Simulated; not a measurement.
# AlInSb₂: a line through an energy map

One line of a two-coordinate grid on AlInSb₂ (P-4m2, No. 115; 4 atoms in the cell): shift of Sb3 along [0 0 1] is varied, at c/a of the conventional cell at fixed volume = 1.304.

Method: DFT PBE, scalar-relativistic, plane waves, PAW.

1 further run of the same task is left out (set aside as unsound or not needed).

### 1 Starting point

Symmetry: P-4m2, No. 115, tetragonal system. Conventional cell: a = 4.538 Å, b = 4.538 Å, c = 6.431 Å, α = 90.00°, β = 90.00°, γ = 90.00°. Al (site symmetry -4m2) is surrounded by 4 Sb at 2.72 Å. Around In (site symmetry -4m2) lie 4 Sb at 2.85 Å. Around Sb (site symmetry 2mm) lie 2 Al at 2.72 Å and 2 In at 2.85 Å.

Coordinates:

```cif
data_structure
_symmetry_space_group_name_H-M 'P 1'
_symmetry_Int_Tables_number 1
_cell_length_a 4.5383
_cell_length_b 4.5383
_cell_length_c 6.4307
_cell_angle_alpha 90.000
_cell_angle_beta 90.000
_cell_angle_gamma 90.000
_cell_volume 132.45
loop_
_atom_site_label
_atom_site_type_symbol
_atom_site_fract_x
_atom_site_fract_y
_atom_site_fract_z
_atom_site_occupancy
Al1 Al 0.00000 0.00000 0.00000 1
In1 In 0.50000 0.50000 0.50000 1
Sb1 Sb 0.00000 0.50000 0.23239 1
Sb2 Sb 0.50000 0.00000 0.76761 1
```

It goes back to an entry of the Materials Project, which need not be the stable form.

This cell was relaxed beforehand with the same method: volume 33.11 Å³/atom, gap on the mesh 0.27 eV.

### 2 The scan

Atoms count from 1 in the order of the input.

The energy is mapped over a free internal coordinate and the cell.

- shift of Sb3 along [0 0 1], its symmetry partners moved as symmetry demands (measured in the relaxed cell): 5 values from −0.250 to 0.250 Å
- c/a of the conventional cell at fixed volume: 5 values from 1.304 to 1.530

Nothing else is relaxed (all other coordinates fixed). Energies count from the relaxed crystal. Points are written as (first, second).

### 3 Point (−0.250 Å, 1.304)

input.yaml

```yaml
crystal:
  lattice:
    - [4.66625206, 0.0, 0.0]
    - [0.0, 4.66625206, 0.0]
    - [0.0, 0.0, 6.0829261854]
  atoms:
    - { symbol: Al, position: [0.0, 0.0, 0.0] }
    - { symbol: In, position: [0.5, 0.5, 0.5] }
    - { symbol: Sb, position: [0.0, 0.5, 0.1935105652] }
    - { symbol: Sb, position: [0.5, 0.0, 0.8064894348] }
basis:
  ecutwfc: 420
kpoints:
  mp_grid: { grid: [8, 8, 6] }
hamiltonian:
  xc: pbe
scf:
  occupations: { method: gaussian, width: 0.03 }
output:
  forces: true
  stress: true
  eigenvalues: true
```

Launch:

```bash
$ dft run input.yaml --threads 1 --pin off --max-ram 2048MiB --backend cpu --events-out ev --progress --plain --runs-dir out
```

The program printed, cut to the lines that bear on the results:

```text
Warning: RAYON_NUM_THREADS=1 ignored (pool sized by the plan → 1); use --threads N
[...]
Pseudopotentials: kind: paw
Pseudopotential: Al, paw, valence charge 3, recommended cutoff 420 eV (normal), Al.paw
Pseudopotential: In, paw, valence charge 13, recommended cutoff 420 eV (normal), In.paw
Pseudopotential: Sb, paw, valence charge 15, recommended cutoff 420 eV (normal), Sb.paw
Functional definition: PBE
[...]
Crystal: 4 atoms, lattice volume = 132.449 Å³
Basis set: ecut = 420 eV, 2565 PW (Γ), exchange–correlation on 64×64×90 points (8 copies of the dense FFT grid, shifted against one another)
Bands: 28, of which v1, the nominal top of the filled ones, is band 23 counted from 1 (22 counted from 0)
Symmetry: 8 space group operations
Space group: P-4m2 (ITA 115), of the structure as read, at distance tolerance 5.1e-5 Å
k-points: 60 of 384 (time reversal used)
[...]
SCF iter   1: F=—  HF=-19104.439466 eV  |F-HF|=—  |Δ(HF+E_count)|=         —  Δρ=1.54e-3  dr2=1.02e-2  ethr=1.77e-3  ⟨swp⟩=7.5  Hψ=8055  notcnv=0
[...]
SCF iter   7: F=-19104.435045 eV  HF=-19104.435045 eV  |F-HF|=2.12e-8  |Δ(HF+E_count)|=   1.59e-7  Δρ=2.17e-6  dr2=1.17e-8  ethr=2.17e-10  ⟨swp⟩=10.0  Hψ=7526  notcnv=0
[...]
SCF converged after 7 iterations
Free energy (F): -19104.435045 eV
[...]
E sigma→0 (E₀):  -19104.435045 eV
Entropy (-TS):   -0.000000 eV (-0.000 meV/atom)
Fermi energy:    6.403995 eV
[...]
--- Forces (eV/Å), atoms counted from 1 ---
  atom   1  Al    -0.00000000     0.00000000     0.00000000
  atom   2  In    -0.00000000     0.00000000     0.00000000
  atom   3  Sb    -0.00000000    -0.00000000     1.62981619
  atom   4  Sb     0.00000000    -0.00000000    -1.62981619
[...]
--- Stress (GPa, compression-positive) ---
        0.524613       0.000000       0.000000
        0.000000       0.524613       0.000000
        0.000000       0.000000       0.138900
  P = ⅓ Tr σ = 0.3960 GPa (3.960 kbar)
--- Band table (eV; the first three rows and the last of 60) ---
  k-point 0: bands = ["-22.1097", "-22.1053", "-22.0976", "-22.0976", "-22.0907", "-22.0907", "-22.0876", "-22.0851", "-22.0820", "-22.0814", "-8.0006", "-7.9629", "-7.9629", "-7.9377", "-7.9330", "-4.2949", "-2.1593", "1.0925", "3.5371", "3.5371", "5.5880", "6.3250", "6.3250", "6.4792", [...]
[...]
```

Wall time 8.6 s (1 thread of Intel Xeon 6975P-C (Granite Rapids), shared host); peak memory 0.5 GiB.

On the map this point reads 112 meV/atom.

### 4 Grid point (−0.125 Å, 1.304)

input.yaml, as its differences from that of step 3:

```diff
@@ -8,4 +8,4 @@
     - { symbol: In, position: [0.5, 0.5, 0.5] }
-    - { symbol: Sb, position: [0.0, 0.5, 0.1935105652] }
-    - { symbol: Sb, position: [0.5, 0.0, 0.8064894348] }
+    - { symbol: Sb, position: [0.0, 0.5, 0.212948541] }
+    - { symbol: Sb, position: [0.5, 0.0, 0.787051459] }
 basis:
@@ -22 +22,5 @@
   eigenvalues: true
+  write_density: true
+  write_potential: true
+  elf: true
+  volumetric_format: npy
```

Launch:

```bash
$ dft run input.yaml --threads 1 --pin off --max-ram 2048MiB --backend cpu --events-out ev --progress --plain --runs-dir out
```

The program printed, cut to the lines that bear on the results:

```text
Warning: RAYON_NUM_THREADS=1 ignored (pool sized by the plan → 1); use --threads N
[...]
[... 5 set-up lines as earlier in the session ...]
[...]
Crystal: 4 atoms, lattice volume = 132.449 Å³
Basis set: ecut = 420 eV, 2565 PW (Γ), exchange–correlation on 64×64×90 points (8 copies of the dense FFT grid, shifted against one another)
Bands: 28, of which v1, the nominal top of the filled ones, is band 23 counted from 1 (22 counted from 0)
[... 2 set-up lines as earlier in the session ...]
k-points: 60 of 384 (time reversal used)
[...]
SCF iter   1: F=—  HF=-19104.734884 eV  |F-HF|=—  |Δ(HF+E_count)|=         —  Δρ=1.46e-3  dr2=7.49e-3  ethr=1.77e-3  ⟨swp⟩=7.5  Hψ=8028  notcnv=0
[...]
SCF iter   7: F=-19104.730799 eV  HF=-19104.730799 eV  |F-HF|=2.89e-8  |Δ(HF+E_count)|=   1.73e-7  Δρ=2.57e-6  dr2=1.20e-8  ethr=2.17e-10  ⟨swp⟩=13.8  Hψ=12869  notcnv=0
[...]
SCF converged after 7 iterations
Free energy (F): -19104.730799 eV
[...]
E sigma→0 (E₀):  -19104.730799 eV
Fermi energy:    6.366941 eV
[...]
--- Forces (eV/Å), atoms counted from 1 ---
  atom   1  Al    -0.00000000     0.00000000     0.00000000
  atom   2  In    -0.00000000     0.00000000     0.00000000
  atom   3  Sb    -0.00000000    -0.00000000     0.84518001
  atom   4  Sb     0.00000000    -0.00000000    -0.84518001
[...]
--- Stress (GPa, compression-positive) ---
       -0.560940       0.000000       0.000000
        0.000000      -0.560940       0.000000
        0.000000       0.000000       0.883646
  P = ⅓ Tr σ = -0.0794 GPa (-0.794 kbar)
--- Band table (eV; the first three rows and the last of 60) ---
[... band rows left out ...]
[...]
```

Wall time 12 s (1 thread of Intel Xeon 6975P-C (Granite Rapids), shared host); peak memory 0.5 GiB.

Density in a lattice plane of the grid's cell (edges 4.67 and 6.08 Å, at 0.000 of the third edge), which holds Al and Sb.

Ten even steps from '0' (0.01 e/Å³) to '9' (21.50 e/Å³):
```
000000000000000000
000000000000000000
000000013431000000
000000026962000000
000000015751000000
000000001210000000
000000000000000000
000000000000000000
000000000000000000
000000000000000000
000000000000000000
000000000000000000
000000000000000000
000000000000000000
000000000000000000
000000000000000000
000000000000000000
000000000000000000
000000000000000000
000000000000000000
```
Columns run along the first of these edges and rows up along the second, over one cell in 18 and 20 even steps from the bottom left corner. Atoms in the plane (fractional): Al at (0.00, 0.00), Sb at (0.50, 0.79).

ELF in the same plane.

Ten even steps from '0' (0.00) to '9' (0.90):
```
104999754445799940
138998532223589983
468986310001368986
457875300000357875
335664310001346653
123554421012445532
001355443334455310
000235555455553200
000023456665432000
000001234443210000
000000112221100000
000000000000000000
000000000000000000
111000000000000011
322100000000000122
443211000000011234
444321110001112344
112333333333333321
110356655555665301
421688876667888612
```
Columns run along the first of these edges and rows up along the second, over one cell in 18 and 20 even steps from the bottom left corner. Atoms in the plane (fractional): Al at (0.00, 0.00), Sb at (0.50, 0.79).

Both are smooth fields of the valence electrons: close to the nuclei they are not physical.

The highest ELF values outside the cores: 0.90 on the Al–Sb line, 1.0 Å from Al; 0.68 on the Sb–In line, 1.3 Å from Sb.

On the map this point reads 38 meV/atom.

### 5 Grid point (0.000 Å, 1.304)

input.yaml

```yaml
crystal:
  lattice:
    - [4.66625206, 0.0, 0.0]
    - [0.0, 4.66625206, 0.0]
    - [0.0, 0.0, 6.0829261854]
  atoms:
    - { symbol: Al, position: [0.0, 0.0, 0.0] }
    - { symbol: In, position: [0.5, 0.5, 0.5] }
    - { symbol: Sb, position: [0.0, 0.5, 0.2323865169] }
    - { symbol: Sb, position: [0.5, 0.0, 0.7676134831] }
basis:
  ecutwfc: 420
kpoints:
  mp_grid: { grid: [8, 8, 6] }
hamiltonian:
  xc: pbe
scf:
  occupations: { method: gaussian, width: 0.03 }
output:
  forces: true
  stress: true
  eigenvalues: true
```

Launch:

```bash
$ dft run input.yaml --threads 1 --pin off --max-ram 2048MiB --backend cpu --events-out ev --progress --plain --runs-dir out
```

The program printed, cut to the lines that bear on the results:

```text
Warning: RAYON_NUM_THREADS=1 ignored (pool sized by the plan → 1); use --threads N
[...]
[... 5 set-up lines as earlier in the session ...]
[...]
Crystal: 4 atoms, lattice volume = 132.449 Å³
Basis set: ecut = 420 eV, 2565 PW (Γ), exchange–correlation on 64×64×90 points (8 copies of the dense FFT grid, shifted against one another)
Bands: 28, of which v1, the nominal top of the filled ones, is band 23 counted from 1 (22 counted from 0)
[... 2 set-up lines as earlier in the session ...]
k-points: 60 of 384 (time reversal used)
[...]
SCF iter   1: F=—  HF=-19104.829098 eV  |F-HF|=—  |Δ(HF+E_count)|=         —  Δρ=1.65e-3  dr2=7.97e-3  ethr=1.77e-3  ⟨swp⟩=7.6  Hψ=8033  notcnv=0
[...]
SCF iter   7: F=-19104.824662 eV  HF=-19104.824662 eV  |F-HF|=5.80e-8  |Δ(HF+E_count)|=   4.14e-7  Δρ=3.98e-6  dr2=2.39e-8  ethr=2.17e-10  ⟨swp⟩=8.1  Hψ=7947  notcnv=0
[...]
SCF converged after 7 iterations
Free energy (F): -19104.824662 eV
[...]
E sigma→0 (E₀):  -19104.824662 eV
Fermi energy:    6.402854 eV
[...]
--- Forces (eV/Å), atoms counted from 1 ---
  atom   1  Al    -0.00000000     0.00000000     0.00000000
  atom   2  In    -0.00000000     0.00000000     0.00000000
  atom   3  Sb     0.00000000    -0.00000000    -0.06769803
  atom   4  Sb     0.00000000    -0.00000000     0.06769803
[...]
--- Stress (GPa, compression-positive) ---
       -0.888832       0.000000       0.000000
        0.000000      -0.888832      -0.000000
        0.000000      -0.000000       1.443787
  P = ⅓ Tr σ = -0.1113 GPa (-1.113 kbar)
--- Band table (eV; the first three rows and the last of 60) ---
[... band rows left out ...]
[...]
```

Wall time 8.9 s (1 thread of Intel Xeon 6975P-C (Granite Rapids), shared host); peak memory 0.49 GiB.

That is 14 meV/atom from the zero.

### 6 Variant: xc rpbe, accuracy medium, ecutwfc left out

input.yaml, as its differences from that of step 5:

```diff
@@ -10,4 +10,2 @@
     - { symbol: Sb, position: [0.5, 0.0, 0.7676134831] }
-basis:
-  ecutwfc: 420
 kpoints:
@@ -15,3 +13,3 @@
 hamiltonian:
-  xc: pbe
+  xc: rpbe
 scf:
@@ -20,3 +18,4 @@
   forces: true
+  eigenvalues: true
   stress: true
-  eigenvalues: true
+accuracy: medium
```

Launch:

```bash
$ dft run input.yaml --threads 1 --pin off --max-ram 2048MiB --backend cpu --events-out ev --progress --plain --runs-dir out
```

The program printed, cut to the lines that bear on the results:

```text
Warning: RAYON_NUM_THREADS=1 ignored (pool sized by the plan → 1); use --threads N
[...]
[... 4 set-up lines as earlier in the session ...]
Functional definition: RPBE
[...]
Crystal: 4 atoms, lattice volume = 132.449 Å³
Basis set: ecut = 420 eV, 2565 PW (Γ), exchange–correlation on 64×64×90 points (8 copies of the dense FFT grid, shifted against one another)
Bands: 28, of which v1, the nominal top of the filled ones, is band 23 counted from 1 (22 counted from 0)
[... 2 set-up lines as earlier in the session ...]
k-points: 60 of 384 (time reversal used)
[...]
SCF iter   1: F=—  HF=-19133.676150 eV  |F-HF|=—  |Δ(HF+E_count)|=         —  Δρ=2.61e-3  dr2=7.26e-3  ethr=1.77e-3  ⟨swp⟩=7.6  Hψ=8059  notcnv=0
[...]
SCF iter   7: F=-19133.672164 eV  HF=-19133.672164 eV  |F-HF|=2.44e-8  |Δ(HF+E_count)|=   3.46e-7  Δρ=2.66e-6  dr2=1.47e-8  ethr=2.17e-10  ⟨swp⟩=6.0  Hψ=6790  notcnv=0
[...]
SCF converged after 7 iterations
Free energy (F): -19133.672164 eV
[...]
E sigma→0 (E₀):  -19133.672164 eV
Fermi energy:    6.568730 eV
[...]
--- Forces (eV/Å), atoms counted from 1 ---
  atom   1  Al    -0.00000000     0.00000000     0.00000000
  atom   2  In    -0.00000000     0.00000000     0.00000000
  atom   3  Sb     0.00000000    -0.00000000    -0.09634973
  atom   4  Sb     0.00000000    -0.00000000     0.09634973
[...]
--- Stress (GPa, compression-positive) ---
        0.380347       0.000000       0.000000
        0.000000       0.380347      -0.000000
        0.000000      -0.000000       2.734879
  P = ⅓ Tr σ = 1.1652 GPa (11.652 kbar)
--- Band table (eV; the first three rows and the last of 60) ---
[... band rows left out ...]
[...]
```

It took 10 s on 1 thread of Intel Xeon 6975P-C (Granite Rapids), shared host; peak memory 0.5 GiB.

| run | ending | energy change | pressure (GPa) | gap (eV) | force (eV/Å) | cycles | time |
| --- | --- | --- | --- | --- | --- | --- | --- |
| step 5 | converged | - | -0.1 | 0.23 | 0.07 | 7 | 8.9 s |
| variant | converged | not comparable | 1.2 | 0.32 | 0.10 | 7 | 10 s |

A change of functional puts the total energy on another scale; the pressure goes from -0.1 to 1.2 GPa, the gap on the mesh goes from 0.23 to 0.32 eV and the largest force goes from 0.07 to 0.10 eV/Å. At this fixed cell a higher pressure means that this functional prefers a larger volume than the reference.

[end of part 1 of 2]
